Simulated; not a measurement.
# O (P4/mmm): scan of the energy under strain

What does a strain cost in O (P4/mmm)? Wanted for O (P4/mmm): a scan of the energy under strain.

Program: an electronic-structure code, driven from Python. Level of theory: DFT PBEsol, plane waves, PAW. These are calculated values, not measurements.

## 1. Starting point

Symmetry: P4/mmm, No. 123, tetragonal system. Conventional cell: a = 1.776 Å, b = 1.776 Å, c = 3.053 Å, α = 90.00°, β = 90.00°, γ = 90.00°. O (site symmetry 4/mmm) has 4 O at 1.78 Å as nearest neighbours.

The script holds or builds the structure itself.

## 2. The code

File strain.py:

```python
# -*- coding: utf-8 -*-
"""Energy of O under rhombohedral strain, ions carried with the cell."""

import warnings

import dft as az
import matplotlib.pyplot as plt
import numpy as np

CUTOFF = 320
MESH = (19, 19, 11)

vectors0 = np.array([
    [1.775591, 0.0, 0.0],
    [0.0, 1.775591, 0.0],
    [0.0, 0.0, 3.053051],
])
sites = [
    ("O", (0.0, 0.0, 0.0)),
]


def make_crystal(cell):
    crystal = az.Crystal(lattice=az.Lattice.of(cell))
    for symbol, position in sites:
        crystal = crystal.atom(symbol, position)
    return crystal


def main():
    warnings.simplefilter("ignore", az.DeckWarning)

    # clamped ions: the fractional positions stay as typed
    values = np.linspace(-0.03, 0.03, 7)
    energies = []
    for d in values:
        strain = d / 2 * (np.ones((3, 3)) - np.eye(3))
        cell = vectors0 @ (np.eye(3) + strain)
        calc = (
            make_crystal(cell).calculation()
            .mixing("broyden")
            .functional(az.Functional.PBESOL)
            .occupations(az.OccupationsMethod.METHFESSEL_PAXTON)
            .basis(CUTOFF, xc_grid=1)
            .kpoints(*MESH)
            .stress()
        )
        rep = calc.run().report
        energies.append(rep["free_energy_ev"] / len(sites))
        s = rep["stress_gpa"]
        print(f"d = {d:+.4f}  stress xx yy zz xy (GPa, compression positive): {s[0][0]:8.3f} {s[1][1]:8.3f} {s[2][2]:8.3f} {s[0][1]:8.3f}")
    energies = np.array(energies)

    for value, e in zip(values, energies):
        print(f"strain {value:7.3f}   E - Emin = {1000 * (e - energies.min()):9.3f} meV/atom")
    plt.figure(figsize=(4.5, 3))
    plt.plot(values, 1000 * (energies - energies.min()), "o-")
    plt.xlabel("strain")
    plt.ylabel("meV/atom")
    plt.tight_layout()
    plt.savefig("strain.png", dpi=100)
    curvature = 2 * np.polyfit(values, energies, 3)[1]
    volume = abs(np.linalg.det(vectors0)) / len(sites)
    print(f"d2E/dd2 over the volume: {curvature / volume * 160.21766:.1f} GPa")


if __name__ == "__main__":
    main()
```

## 3. The input behind the calls

The engine receives this input (first run):

```yaml
crystal:
  lattice:
    - [1.775591, -0.026633864999999996, -0.026633864999999996]
    - [-0.026633864999999996, 1.775591, -0.026633864999999996]
    - [-0.045795764999999995, -0.045795764999999995, 3.053051]
  atoms:
    - { symbol: O, position: [0.0, 0.0, 0.0] }
basis:
  ecutwfc: 320.0
  xc_grid: 1
kpoints:
  mp_grid:
    grid: [19, 19, 11]
hamiltonian:
  xc: pbesol
scf:
  mixing:
    algorithm: broyden
  occupations:
    method: methfessel_paxton
output:
  stress: true
```

## 4. Running it

Started as:

```sh
$ python strain.py
```

Output:

```text
d = -0.0300  stress xx yy zz xy (GPa, compression positive):   -3.513   -3.513    2.095    5.240
d = -0.0200  stress xx yy zz xy (GPa, compression positive):   -3.552   -3.552    2.120    3.525
d = -0.0100  stress xx yy zz xy (GPa, compression positive):   -3.561   -3.561    2.158    1.747
d = +0.0000  stress xx yy zz xy (GPa, compression positive):   -3.573   -3.573    2.111    0.000
d = +0.0100  stress xx yy zz xy (GPa, compression positive):   -3.548   -3.548    2.181   -1.757
d = +0.0200  stress xx yy zz xy (GPa, compression positive):   -3.537   -3.537    2.162   -3.549
d = +0.0300  stress xx yy zz xy (GPa, compression positive):   -3.468   -3.468    2.139   -5.325
strain  -0.030   E - Emin =     4.821 meV/atom
strain  -0.020   E - Emin =     2.355 meV/atom
strain  -0.010   E - Emin =     0.875 meV/atom
strain   0.000   E - Emin =     0.000 meV/atom
strain   0.010   E - Emin =     1.010 meV/atom
strain   0.020   E - Emin =     2.576 meV/atom
strain   0.030   E - Emin =     4.786 meV/atom
d2E/dd2 over the volume: 168.0 GPa
```

It took 26 s on 1 thread of Arm Neoverse V1, shared host; peak memory 0.43 GiB.

## 5. What changed from run to run

The engine's inputs for some of the other runs:

Run 2, against run 1:

```diff
@@ -3,3 +3,3 @@
-    - [1.775591, -0.026633864999999996, -0.026633864999999996]
-    - [-0.026633864999999996, 1.775591, -0.026633864999999996]
-    - [-0.045795764999999995, -0.045795764999999995, 3.053051]
+    - [1.775591, -0.017755909999999996, -0.017755909999999996]
+    - [-0.017755909999999996, 1.775591, -0.017755909999999996]
+    - [-0.030530509999999993, -0.030530509999999993, 3.053051]
```

Run 5, against run 1:

```diff
@@ -3,3 +3,3 @@
-    - [1.775591, -0.026633864999999996, -0.026633864999999996]
-    - [-0.026633864999999996, 1.775591, -0.026633864999999996]
-    - [-0.045795764999999995, -0.045795764999999995, 3.053051]
+    - [1.775591, 0.008877955000000002, 0.008877955000000002]
+    - [0.008877955000000002, 1.775591, 0.008877955000000002]
+    - [0.015265255000000004, 0.015265255000000004, 3.053051]
```

Run 6, against run 1:

```diff
@@ -3,3 +3,3 @@
-    - [1.775591, -0.026633864999999996, -0.026633864999999996]
-    - [-0.026633864999999996, 1.775591, -0.026633864999999996]
-    - [-0.045795764999999995, -0.045795764999999995, 3.053051]
+    - [1.775591, 0.017755910000000003, 0.017755910000000003]
+    - [0.017755910000000003, 1.775591, 0.017755910000000003]
+    - [0.030530510000000007, 0.030530510000000007, 3.053051]
```

## 6. What each run gave

The 7 runs, in the order started:

| run | strain | energy from run 4 (meV/atom) | pressure (GPa) | SCF cycles | CPU time (s) |
| --- | --- | --- | --- | --- | --- |
| 1 | -0.030 | 4.82 | -1.64 | 5 | 3.9 |
| 2 | -0.020 | 2.36 | -1.66 | 5 | 3.7 |
| 3 | -0.010 | 0.87 | -1.65 | 5 | 3.7 |
| 4 | 0.000 | 0.00 | -1.68 | 5 | 1.2 |
| 5 | 0.010 | 1.01 | -1.64 | 5 | 3.8 |
| 6 | 0.020 | 2.58 | -1.64 | 5 | 3.8 |
| 7 | 0.030 | 4.79 | -1.60 | 5 | 3.9 |

Energies are free energies F = E - TS of the smeared occupations. 

## 7. Summary of results

| quantity | value |
| --- | --- |
| runs compared | 7 |
| range of energy | 4.82 meV/atom |
| lowest point, strain | 0.000 |

In words: Runs 1, 2, 3, 4, 5, 6, 7: each has a cutoff far under the recommended one, so what rests on them isn't a property of the system. The curve has its lowest point inside the range, at 0.000. The ends stand 4.82 and 4.79 meV/atom above it. What to keep in mind:
- The cutoff lies under the one recommended for these potentials.
- The curvature belongs to this strain pattern and to the cell's stress; it equals a single elastic constant only for simple patterns.
- No spin polarisation was allowed.
- In a metal a curvature from energy changes of a few meV or less hangs on mesh and smearing, in size and even in sign.
- This isn't the structure that O takes at ambient conditions.
- The ions keep their fractional positions (clamped ions).
- The script silences the program's warnings, which a real study should read.
